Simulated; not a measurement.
# ZrSiRu: one candidate of a structure search, part 2 of 4

Where does this trial cell of ZrSiRu go when cell and atoms are let free?

DFT PBE, scalar-relativistic, plane waves, PAW.

## (3) Rough relaxation on the coarse mesh

The input, input.yaml:

```yaml
crystal:
  lattice:
    - [6.68379983, 0.0, 0.0]
    - [-3.34189991, 5.78834045, 0.0]
    - [0.0, 0.0, 3.6717]
  atoms:
    - { symbol: Zr, position: [0.58, 0.0, 0.5] }
    - { symbol: Zr, position: [0.42, 0.42, 0.5] }
    - { symbol: Zr, position: [0.0, 0.58, 0.5] }
    - { symbol: Si, position: [0.0, 0.0, 0.5] }
    - { symbol: Si, position: [0.33333333, 0.66666667, 0.0] }
    - { symbol: Si, position: [0.66666667, 0.33333333, 0.0] }
    - { symbol: Ru, position: [0.24800001, 0.0, 0.0] }
    - { symbol: Ru, position: [0.75199999, 0.75199999, 0.0] }
    - { symbol: Ru, position: [0.0, 0.24800001, 0.0] }
basis:
  ecutwfc: 420
kpoints:
  mp_grid: { grid: [3, 3, 6] }
hamiltonian:
  xc: pbe
scf:
  occupations: { method: gaussian, width: 0.1 }
  lower_state_search: "off"
output:
  forces: true
  stress: true
  eigenvalues: true
relax:
  adjacent_minimum: "off"
  f_tol: 0.04
  max_steps: 70
  cell: { stress_tol: 0.4 }
```

Launch:

```bash
dft run input.yaml --threads 1 --pin off --max-ram 2560MiB --backend cpu --events-out ev --progress --plain --runs-dir out
```

Standard output:

```text
Warning: RAYON_NUM_THREADS=1 ignored (pool sized by the plan → 1); use --threads N
Engine: dft, x86_64-unknown-linux-gnu
Pseudopotentials: kind: paw
Pseudopotential: Zr, paw, valence charge 12, recommended cutoff 420 eV (normal), Zr.paw
Pseudopotential: Si, paw, valence charge 4, recommended cutoff 420 eV (normal), Si.paw
Pseudopotential: Ru, paw, valence charge 16, recommended cutoff 420 eV (normal), Ru.paw
Functional definition: PBE
  parameter kappa = 0.804
  parameter beta = 0.06672455060314922
  exchange = pbe_x(kappa = kappa, mu = beta*pi^2/3)
  correlation = pbe_c(beta = beta)
Crystal: 9 atoms, lattice volume = 142.051 Å³
Basis set: ecut = 420 eV, 2809 PW (Γ), exchange–correlation on 90×90×50 points (8 copies of the dense FFT grid, shifted against one another)
Bands: 58, of which v1, the nominal top of the filled ones, is band 48 counted from 1 (47 counted from 0)
Symmetry: 12 space group operations
Space group: P-62m (ITA 189), of the structure as read, at distance tolerance 5.2e-5 Å
k-points: 12 of 54 (time reversal used)
Non-local potential: Zr, projectors of the file, l = 0: 3, l = 1: 2, l = 2: 2, l = 3: 2
Non-local potential: Si, projectors of the file, l = 0: 2, l = 1: 2, l = 2: 2
Non-local potential: Ru, projectors of the file, l = 0: 3, l = 1: 2, l = 2: 2, l = 3: 1
PAW form: soft (Blöchl's): semilocal exchange-correlation on the pseudo side does not see the compensation charge
PAW one-centre angular grid: Zr, 590 points (default); XC on 64 Gauss nodes
PAW one-centre angular grid: Si, 110 points (default); XC on 64 Gauss nodes
PAW one-centre angular grid: Ru, 590 points (default); XC on 64 Gauss nodes
Initial density: superposition of atomic densities (neutral atoms: chi_scale 0, normalization atom), corrected by the library's trained network
Initial wavefunctions: pseudopotential atomic-orbital guess
Functional: x = pbe(κ = 0.804, μ = 0.2195149727645171), c = pbe(β = 0.06672455060314922)
SCF iter   1: F=—  HF=-32103.437182 eV  |F-HF|=—  |Δ(HF+E_count)|=         —  Δρ=4.33e-3  dr2=3.07e-2  ethr=1.77e-3  ⟨swp⟩=5.9  Hψ=2384  notcnv=0
preconditioner: auto → Kerker (q_TF=auto, 2.556 Å⁻¹)  [metal: Δε(μ)=0.034 eV  Ē_g=5.178 eV  σ=0.100 eV  W_gap=0.19  n_scr=44 (ndim 8)  ℏωp=21.6 eV  f_vac=0.000  D(μ)=5.01/eV (n_scr^D=32)]
SCF iter   2: F=—  HF=-32103.436495 eV  |F-HF|=—  |Δ(HF+E_count)|=   6.87e-4  Δρ=2.08e-3  dr2=7.36e-3  ethr=3.20e-5  ⟨swp⟩=1.9  Hψ=844  notcnv=0
SCF iter   3: F=—  HF=-32103.435519 eV  |F-HF|=—  |Δ(HF+E_count)|=   9.75e-4  Δρ=4.53e-4  dr2=5.76e-4  ethr=7.67e-6  ⟨swp⟩=2.4  Hψ=1018  notcnv=0
SCF iter   4: F=—  HF=-32103.435430 eV  |F-HF|=—  |Δ(HF+E_count)|=   8.93e-5  Δρ=1.16e-4  dr2=3.77e-5  ethr=6.00e-7  ⟨swp⟩=2.2  Hψ=909  notcnv=0
SCF iter   5: F=—  HF=-32103.435455 eV  |F-HF|=—  |Δ(HF+E_count)|=   2.48e-5  Δρ=3.24e-5  dr2=1.40e-6  ethr=3.93e-8  ⟨swp⟩=2.0  Hψ=1100  notcnv=0
SCF iter   6: F=-32103.435454 eV  HF=-32103.435454 eV  |F-HF|=5.72e-9  |Δ(HF+E_count)|=   1.51e-7  Δρ=5.25e-6  dr2=2.59e-8  ethr=1.04e-10  ⟨swp⟩=7.4  Hψ=3192  notcnv=0
SCF 1 converged in 6 iterations: F = -32103.435454 eV  dr2 = 2.59e-8
relax step   1: F+E_penalty+E_count = -32103.43545448 eV  Δ(F+E_penalty+E_count) = +0.000e0 eV  max|allowed force component| = 5.801e-1 eV/Å  Δτ_max = 0.0000 Å  P = +2.978 GPa  Ω = 142.051 Å³  (6 SCF iters, dr2 threshold 1.00e-7 eV, accepted)
Crystal: 9 atoms, lattice volume = 146.734 Å³
Basis set: ecut = 420 eV, 2869 PW (Γ), exchange–correlation on 90×90×50 points (8 copies of the dense FFT grid, shifted against one another)
Initial density: handed on by an earlier stage of this run
Initial wavefunctions: those handed on with the density
iter 1 solved again at ethr=6.28e-4 eV; its pass at ethr=3.10e-3 eV (dr2=6.03e-1 eV) is discarded
SCF iter   1: F=—  HF=-32103.492980 eV  |F-HF|=—  |Δ(HF+E_count)|=         —  Δρ=1.28e-2  dr2=6.09e-1  ethr=6.28e-4  ⟨swp⟩=1.0  Hψ=3184  notcnv=0
preconditioner: auto → Resta (q_TF=auto, 2.542 Å⁻¹)  ε∞=18.7  [insulator: Δε(μ)=0.135 eV  Ē_g=5.055 eV  σ=0.100 eV  W_gap=0.63  n_scr=44 (ndim 8)  ℏωp=21.2 eV  f_vac=0.000  D(μ)=4.81/eV (n_scr^D=32)  ε∞_Penn≈18.7]
SCF iter   2: F=—  HF=-32103.439747 eV  |F-HF|=—  |Δ(HF+E_count)|=   5.32e-2  Δρ=6.11e-3  dr2=1.52e-1  ethr=6.28e-4  ⟨swp⟩=1.0  Hψ=696  notcnv=0
SCF iter   3: F=—  HF=-32103.419914 eV  |F-HF|=—  |Δ(HF+E_count)|=   1.98e-2  Δρ=8.61e-4  dr2=2.39e-3  ethr=1.59e-4  ⟨swp⟩=1.8  Hψ=781  notcnv=0
SCF iter   4: F=—  HF=-32103.419730 eV  |F-HF|=—  |Δ(HF+E_count)|=   1.84e-4  Δρ=2.10e-4  dr2=5.94e-5  ethr=2.49e-6  ⟨swp⟩=2.2  Hψ=1331  notcnv=0
SCF iter   5: F=—  HF=-32103.419610 eV  |F-HF|=—  |Δ(HF+E_count)|=   1.20e-4  Δρ=4.60e-5  dr2=5.74e-6  ethr=6.19e-8  ⟨swp⟩=2.0  Hψ=1033  notcnv=0
SCF iter   6: F=-32103.419609 eV  HF=-32103.419609 eV  |F-HF|=6.33e-8  |Δ(HF+E_count)|=   8.52e-7  Δρ=8.74e-6  dr2=1.28e-7  ethr=9.37e-10  ⟨swp⟩=8.1  Hψ=2928  notcnv=0
SCF 2 converged in 6 iterations: F = -32103.419609 eV  dr2 = 1.28e-7
relax step   2: F+E_penalty+E_count = -32103.41960902 eV  Δ(F+E_penalty+E_count) = +1.585e-2 eV  max|allowed force component| = 4.675e-1 eV/Å  Δτ_max = 0.0570 Å  P = -2.627 GPa  Ω = 146.734 Å³  energy of the carried Pulay correction = -1.279e-3 eV  (6 SCF iters, dr2 threshold 9.00e-7 eV, rejected (line search))
Crystal: 9 atoms, lattice volume = 144.609 Å³
Basis set: ecut = 420 eV, 2833 PW (Γ), exchange–correlation on 90×90×50 points (8 copies of the dense FFT grid, shifted against one another)
iter 1 solved again at ethr=1.17e-4 eV; its pass at ethr=3.10e-3 eV (dr2=1.12e-1 eV) is discarded
SCF iter   1: F=—  HF=-32103.513777 eV  |F-HF|=—  |Δ(HF+E_count)|=         —  Δρ=5.89e-3  dr2=1.12e-1  ethr=1.17e-4  ⟨swp⟩=1.2  Hψ=3506  notcnv=0
preconditioner: auto → Kerker (q_TF=auto, 2.548 Å⁻¹)  [metal: Δε(μ)=0.027 eV  Ē_g=5.066 eV  σ=0.100 eV  W_gap=0.15  n_scr=44 (ndim 8)  ℏωp=21.4 eV  f_vac=0.000  D(μ)=4.63/eV (n_scr^D=32)]
SCF iter   2: F=—  HF=-32103.504190 eV  |F-HF|=—  |Δ(HF+E_count)|=   9.59e-3  Δρ=2.92e-3  dr2=3.20e-2  ethr=1.17e-4  ⟨swp⟩=1.0  Hψ=696  notcnv=0
SCF iter   3: F=—  HF=-32103.499895 eV  |F-HF|=—  |Δ(HF+E_count)|=   4.29e-3  Δρ=4.95e-4  dr2=1.41e-3  ethr=3.33e-5  ⟨swp⟩=1.4  Hψ=724  notcnv=0
SCF iter   4: F=—  HF=-32103.499625 eV  |F-HF|=—  |Δ(HF+E_count)|=   2.69e-4  Δρ=1.36e-4  dr2=3.63e-5  ethr=1.47e-6  ⟨swp⟩=2.0  Hψ=1211  notcnv=0
SCF iter   5: F=—  HF=-32103.499605 eV  |F-HF|=—  |Δ(HF+E_count)|=   2.07e-5  Δρ=3.05e-5  dr2=1.60e-6  ethr=3.78e-8  ⟨swp⟩=2.0  Hψ=1044  notcnv=0
SCF iter   6: F=—  HF=-32103.499611 eV  |F-HF|=—  |Δ(HF+E_count)|=   6.17e-6  Δρ=7.00e-6  dr2=6.92e-8  ethr=1.67e-9  ⟨swp⟩=2.2  Hψ=1074  notcnv=0
SCF iter   7: F=-32103.499611 eV  HF=-32103.499611 eV  |F-HF|=2.69e-9  |Δ(HF+E_count)|=   1.35e-8  Δρ=1.64e-6  dr2=4.55e-9  ethr=6.00e-12  ⟨swp⟩=5.5  Hψ=2824  notcnv=0
SCF 3 converged in 7 iterations: F = -32103.499611 eV  dr2 = 4.55e-9
relax step   3: F+E_penalty+E_count = -32103.49961072 eV  Δ(F+E_penalty+E_count) = -6.416e-2 eV  max|allowed force component| = 4.532e-2 eV/Å  Δτ_max = 0.0324 Å  P = -0.437 GPa  Ω = 144.609 Å³  energy of the carried Pulay correction = -7.038e-4 eV  (7 SCF iters, accepted)
Crystal: 9 atoms, lattice volume = 144.359 Å³
iter 1 solved again at ethr=8.72e-7 eV; its pass at ethr=3.10e-3 eV (dr2=8.37e-4 eV) is discarded
SCF iter   1: F=—  HF=-32103.500692 eV  |F-HF|=—  |Δ(HF+E_count)|=         —  Δρ=5.59e-4  dr2=8.37e-4  ethr=8.72e-7  ⟨swp⟩=2.0  Hψ=2931  notcnv=0
preconditioner: auto → Kerker (q_TF=auto, 2.549 Å⁻¹)  [metal: Δε(μ)=0.047 eV  Ē_g=5.093 eV  σ=0.100 eV  W_gap=0.26  n_scr=44 (ndim 8)  ℏωp=21.4 eV  f_vac=0.000  D(μ)=4.64/eV (n_scr^D=32)]
SCF iter   2: F=—  HF=-32103.500607 eV  |F-HF|=—  |Δ(HF+E_count)|=   8.52e-5  Δρ=2.44e-4  dr2=1.58e-4  ethr=8.72e-7  ⟨swp⟩=1.1  Hψ=697  notcnv=0
SCF iter   3: F=—  HF=-32103.500580 eV  |F-HF|=—  |Δ(HF+E_count)|=   2.67e-5  Δρ=5.54e-5  dr2=8.02e-6  ethr=1.64e-7  ⟨swp⟩=1.8  Hψ=780  notcnv=0
iter 4 did not close the SCF: its close was put off for the readings that it lacked (scf_convergence_deferred on its scf_iter line)
SCF iter   4: F=-32103.500578 eV  HF=-32103.500578 eV  |F-HF|=1.53e-7  |Δ(HF+E_count)|=   1.88e-6  Δρ=1.19e-5  dr2=2.45e-7  ethr=8.35e-9  ⟨swp⟩=2.0  Hψ=943  notcnv=0
iter 5 did not close the SCF: its close was put off for the readings that it lacked (scf_convergence_deferred on its scf_iter line)
SCF iter   5: F=-32103.500578 eV  HF=-32103.500578 eV  |F-HF|=4.89e-9  |Δ(HF+E_count)|=   4.95e-8  Δρ=2.79e-6  dr2=8.84e-9  ethr=2.56e-10  ⟨swp⟩=2.0  Hψ=1278  notcnv=0
SCF iter   6: F=-32103.500578 eV  HF=-32103.500578 eV  |F-HF|=2.62e-10  |Δ(HF+E_count)|=   1.33e-9  Δρ=5.90e-7  dr2=5.75e-10  ethr=9.21e-12  ⟨swp⟩=1.1  Hψ=1661  notcnv=0
SCF 4 converged in 6 iterations: F = -32103.500578 eV  dr2 = 5.75e-10
relax step   4: F+E_penalty+E_count = -32103.50057786 eV  Δ(F+E_penalty+E_count) = -9.671e-4 eV  max|allowed force component| = 2.721e-2 eV/Å  Δτ_max = 0.0022 Å  P = -0.113 GPa  Ω = 144.359 Å³  energy of the carried Pulay correction = -6.353e-4 eV  (6 SCF iters, dr2 threshold 9.00e-7 eV, accepted)
Initial wavefunctions: pseudopotential atomic-orbital guess (no wavefunctions were taken with the density)
iter 1 solved again at ethr=2.87e-7 eV; its pass at ethr=3.10e-3 eV (dr2=2.75e-4 eV) is discarded
SCF iter   1: F=—  HF=-32103.501164 eV  |F-HF|=—  |Δ(HF+E_count)|=         —  Δρ=3.19e-5  dr2=1.84e-7  ethr=2.87e-7  ⟨swp⟩=3.0  Hψ=4031  notcnv=0
eigensolver tolerance schedule: the retry pair's looser diagonalisation over-reported the residual by 1493.54 of it (diagonalisation noise at 0.16 of the residual, at the tolerance the schedule requests for it); recorded, not acted on — ethr = c·dr2/N_el stays at c = 1.0e-1
preconditioner: auto → Kerker (q_TF=auto, 2.549 Å⁻¹)  [metal: Δε(μ)=0.047 eV  Ē_g=5.094 eV  σ=0.100 eV  W_gap=0.26  n_scr=44 (ndim 8)  ℏωp=21.4 eV  f_vac=0.000  D(μ)=4.64/eV (n_scr^D=32)]
SCF iter   2: F=—  HF=-32103.501172 eV  |F-HF|=—  |Δ(HF+E_count)|=   8.17e-6  Δρ=1.67e-5  dr2=4.70e-8  ethr=1.92e-10  ⟨swp⟩=2.2  Hψ=1283  notcnv=0
iter 3 did not close the SCF: its close was put off for the readings that it lacked (scf_convergence_deferred on its scf_iter line)
SCF iter   3: F=-32103.501172 eV  HF=-32103.501172 eV  |F-HF|=7.09e-10  |Δ(HF+E_count)|=   2.62e-7  Δρ=1.23e-6  dr2=4.66e-10  ethr=4.90e-11  ⟨swp⟩=2.0  Hψ=1260  notcnv=0
iter 4 did not close the SCF: its close was put off for the readings that it lacked (scf_convergence_deferred on its scf_iter line)
SCF iter   4: F=-32103.501172 eV  HF=-32103.501172 eV  |F-HF|=2.18e-11  |Δ(HF+E_count)|=  7.97e-10  Δρ=2.70e-7  dr2=4.89e-11  ethr=1.00e-12  ⟨swp⟩=2.3  Hψ=1282  notcnv=0
iter 5 did not close the SCF: its close was put off for the readings that it lacked (scf_convergence_deferred on its scf_iter line)
SCF iter   5: F=-32103.501172 eV  HF=-32103.501172 eV  |F-HF|=3.64e-12  |Δ(HF+E_count)|=  3.27e-11  Δρ=8.81e-8  dr2=5.87e-12  ethr=1.00e-12  ⟨swp⟩=1.0  Hψ=696  notcnv=0
iter 6 did not close the SCF: its close was put off for the readings that it lacked (scf_convergence_deferred on its scf_iter line)
SCF iter   6: F=-32103.501172 eV  HF=-32103.501172 eV  |F-HF|=0.00e0  |Δ(HF+E_count)|=  3.64e-12  Δρ=1.59e-8  dr2=3.32e-13  ethr=1.00e-12  ⟨swp⟩=1.0  Hψ=696  notcnv=0
SCF iter   7: F=-32103.501172 eV  HF=-32103.501172 eV  |F-HF|=0.00e0  |Δ(HF+E_count)|=  3.64e-12  Δρ=2.29e-9  dr2=1.40e-14  ethr=1.00e-12  ⟨swp⟩=1.1  Hψ=1451  notcnv=0
SCF 5 converged in 7 iterations: F = -32103.501172 eV  dr2 = 1.40e-14
relax step   5: F+E_penalty+E_count = -32103.50117223 eV  Δ(F+E_penalty+E_count) = -5.944e-4 eV  max|allowed force component| = 2.721e-2 eV/Å  Δτ_max = 0.0000 Å  P = -0.113 GPa  Ω = 144.359 Å³  stress off target by 2.70e-1 GPa  SCF on the basis re-selected at this cell (its energy is not comparable with the rows above)  (7 SCF iters)
basis re-selected at this cell: Δ(F+E_penalty+E_count) = -5.944e-4 eV, ΔP = -0.000 GPa vs the last step (what re-selecting the basis moved, of the pressure what is left beyond the Pulay correction that the steps carried, after the strain that the cell walked since its last selection, with what the two solves' SCF thresholds leave and, on support functions, any second-order correction that the steps lacked; it is no measure of the basis error at this ecutwfc). This SCF's stress stands 2.70e-1 GPa from its target on what of the cell is left free (relax.cell.stress_tol is 4.00e-1 GPa) and its largest allowed force component is 2.72e-2 eV/Å (relax.f_tol is 4.00e-2 eV/Å): within both
SCF converged after 7 iterations
Free energy (F): -32103.501172 eV
Harris-Foulkes:  -32103.501172 eV  (|F-HF|=0.00e0)
Internal energy: -32103.477986 eV  (E = F + TS)
E sigma→0 (E₀):  -32103.489579 eV
Entropy (-TS):   -0.023186 eV (-2.576 meV/atom)
Fermi energy:    16.599206 eV
--- Per-component energies (eV) ---
  E_band       = -561.886095
  E_kinetic    = 2676.159077
  E_local      = -7267.780752  (includes V_loc(G=0)·N_el)
  E_nonlocal   = 1343.500660
  E_hartree    = 2520.916130
  E_xc         = -1230.530961
  E_vxc        = -1441.811954  (∫ρ·V_xc dr)
  E_paw        = -20782.709256  (= ΣΔE_a)
  E_vpaw       = -913.784945  (= ΣTr[D̂ρ^β])
  E_aug_tail   = -0.000431  (compensation charges beyond the density's cutoff)
  E_ewald      = -9363.032452
  E_smearing   = -0.023186  (= −TS)
  E_closure    = 0.000000  (closes the sum)
  Σ components = -32103.501172   (vs F -32103.501172, Δ=0.00e0)
--- Forces (eV/Å), atoms counted from 1 ---
  atom   1  Zr    -0.00020046     0.00000000    -0.00000000
  atom   2  Zr     0.00010023     0.00017360    -0.00000000
  atom   3  Zr     0.00010023    -0.00017360     0.00000000
  atom   4  Si    -0.00000000     0.00000000     0.00000000
  atom   5  Si    -0.00000000    -0.00000000     0.00000000
  atom   6  Si    -0.00000000     0.00000000     0.00000000
  atom   7  Ru    -0.02720691     0.00000000     0.00000000
  atom   8  Ru     0.01360346     0.02356188     0.00000000
  atom   9  Ru     0.01360346    -0.02356188     0.00000000
  max |Σ_I F_I| component: 1.02e-16 eV/Å
--- Stress (GPa, compression-positive) ---
       -0.034938      -0.000000       0.000000
       -0.000000      -0.034938      -0.000000
        0.000000      -0.000000      -0.270036
  P = ⅓ Tr σ = -0.1133 GPa (-1.133 kbar)
--- Band table (eV; the first three rows and the last of 12) ---
  k-point 0: bands = ["-56.0218", "-55.9984", "-55.9984", "-32.3814", "-32.3569", "-32.3569", "-26.2672", "-26.1080", "-26.1080", "-25.9946", "-25.9946", "-25.9609", "-25.9565", "-25.9267", "-25.9267", "-10.6150", "-10.5188", "-10.5188", "-10.4198", "-10.4029", "-10.3844", "-10.3844", "-10.3040", "-10.3040", "6.2827", "7.8563", "8.8435", "11.5625", "11.5625", "11.9344", "11.9814", "11.9814", "12.4750", "13.1791", "13.1791", "13.2460", "13.9430", "13.9430", "13.9995", "14.1619", "14.1619", "14.6460", "14.6460", "14.9649", "14.9649", "16.3005", "16.7050", "16.7050", "16.7355", "16.9802", "17.0221", "17.6126", "17.6126", "18.1917", "18.1917", "18.7139", "18.9467", "19.3301"]
  k-point 1: bands = ["-56.0216", "-55.9983", "-55.9983", "-32.3796", "-32.3546", "-32.3546", "-26.2665", "-26.1084", "-26.1084", "-25.9941", "-25.9941", "-25.9608", "-25.9604", "-25.9315", "-25.9315", "-10.6083", "-10.5135", "-10.5135", "-10.4636", "-10.4197", "-10.4197", "-10.4008", "-10.3007", "-10.3007", "6.6022", "8.0025", "8.7057", "11.8156", "11.8156", "11.8378", "12.2179", "12.2179", "12.4120", "13.2473", "13.2473", "13.3149", "13.5719", "13.5719", "13.8222", "13.8222", "13.8853", "14.6352", "14.6352", "15.3422", "15.3799", "15.3799", "16.3395", "17.1175", "17.1175", "17.1399", "17.3593", "17.5212", "17.5212", "18.2046", "18.2046", "18.3821", "18.8815", "18.8815"]
  k-point 2: bands = ["-56.0213", "-55.9980", "-55.9980", "-32.3760", "-32.3500", "-32.3500", "-26.2652", "-26.1094", "-26.1094", "-25.9931", "-25.9931", "-25.9693", "-25.9596", "-25.9410", "-25.9410", "-10.5948", "-10.5498", "-10.5032", "-10.5032", "-10.4893", "-10.4893", "-10.3967", "-10.2942", "-10.2942", "7.3927", "8.3165", "8.4445", "11.6310", "11.8826", "12.2360", "12.2360", "12.3475", "12.3475", "12.9559", "12.9559", "13.4568", "13.6729", "13.9060", "13.9060", "14.0309", "14.0309", "14.5710", "14.5710", "14.7982", "15.5881", "15.5881", "15.7081", "16.5633", "16.8523", "16.8523", "17.1403", "18.0001", "18.0001", "18.1521", "18.1521", "18.4918", "18.4918", "18.6085"]
  k-point 11: bands = ["-56.0210", "-55.9978", "-55.9978", "-32.3607", "-32.3607", "-32.3481", "-26.2640", "-26.1089", "-26.1089", "-25.9944", "-25.9944", "-25.9771", "-25.9581", "-25.9439", "-25.9439", "-10.5548", "-10.5548", "-10.5304", "-10.5107", "-10.5107", "-10.4654", "-10.3747", "-10.3747", "-10.3273", "7.9271", "8.4656", "8.4656", "10.5973", "11.6954", "11.6954", "12.7570", "12.8205", "12.8205", "13.1762", "13.1762", "13.3295", "13.9700", "14.2031", "14.2031", "14.3678", "14.4977", "14.4977", "14.6760", "14.7908", "14.7908", "15.2941", "15.2941", "15.5833", "15.9125", "15.9125", "17.0589", "18.4353", "18.8613", "18.9545", "18.9545", "19.0071", "19.0071", "19.8810"]
--- Relaxed structure (4 steps of the walk, 3 accepted, 1 SCFs on fresh bases) ---
  F+E_penalty+E_count = -32103.50117223 eV   max|allowed force component| = 2.721e-2 eV/Å   (the final SCF, on the basis selected at the relaxed cell)
  cell:  # Å, volume = 144.3586 Å³
    - [6.709698850189549, -2.89793719795311e-9, 1.0405940738377394e-18]
    - [-3.354849422585087, 5.810769657456356, -5.202970365296472e-19]
    - [5.716432803141911e-19, -1.1293924114316304e-35, 3.702593429570542]
  atoms:
    - { symbol: Zr, position: [0.5851770967068569, -2.097584760051844e-19, 0.49999999999999994] }
    - { symbol: Zr, position: [0.414822903293143, 0.414822903293143, 0.49999999999999994] }
    - { symbol: Zr, position: [-4.2598281474330745e-20, 0.5851770967068569, 0.49999999999999994] }
    - { symbol: Si, position: [5.425524440011632e-20, -6.451718209275058e-20, 0.49999999999999994] }
    - { symbol: Si, position: [0.3333333333333333, 0.6666666666666665, 5.596172073578191e-37] }
    - { symbol: Si, position: [0.6666666666666666, 0.3333333333333332, 0.0] }
    - { symbol: Ru, position: [0.2437330518857801, -6.373599810661832e-20, 2.407412430484045e-35] }
    - { symbol: Ru, position: [0.7562669481142197, 0.7562669481142197, 2.407412430484045e-35] }
    - { symbol: Ru, position: [-1.3877787807814457e-17, 0.24373305188578007, -1.8055593228630336e-35] }
```

It took 69 s on 1 thread of Intel Xeon Platinum 8259CL at 2.50GHz (Skylake/Cascade Lake), shared host; peak memory 0.48 GiB.

The steps of the relaxation:

| step | E - E(step 1) (eV/cell) | largest force component (eV/Å) | pressure (GPa) | volume (Å³) |
| --- | --- | --- | --- | --- |
| 1 | 0.0000 | 0.5801 | 2.98 | 142.05 |
| 2 | 0.0158 | 0.4675 | -2.63 | 146.73 |
| 3 | -0.0642 | 0.0453 | -0.44 | 144.61 |
| 4 | -0.0651 | 0.0272 | -0.11 | 144.36 |
| 5 | -0.0657 | 0.0272 | -0.11 | 144.36 |

Step 1 is the start. Step 5 repeats the geometry before it on a plane-wave basis chosen anew for that cell, so its energy need not be comparable with the rows above. Step 2 was tried and not accepted.

|  | before | after | change |
| --- | --- | --- | --- |
| a (Å) | 6.684 | 6.710 | +0.4 % |
| b (Å) | 6.684 | 6.710 | +0.4 % |
| c (Å) | 3.672 | 3.703 | +0.8 % |
| volume (Å³/atom) | 15.78 | 16.04 | +1.6 % |
| shortest distance (Å) | 2.473 | 2.470 | -0.1 % |
| space group (0.01 Å) | P-62m | P-62m | same |

Forces and stress were held to the start's 12 operations: a distortion of lower symmetry was not tested.

(Continued in part 3 of 4.)
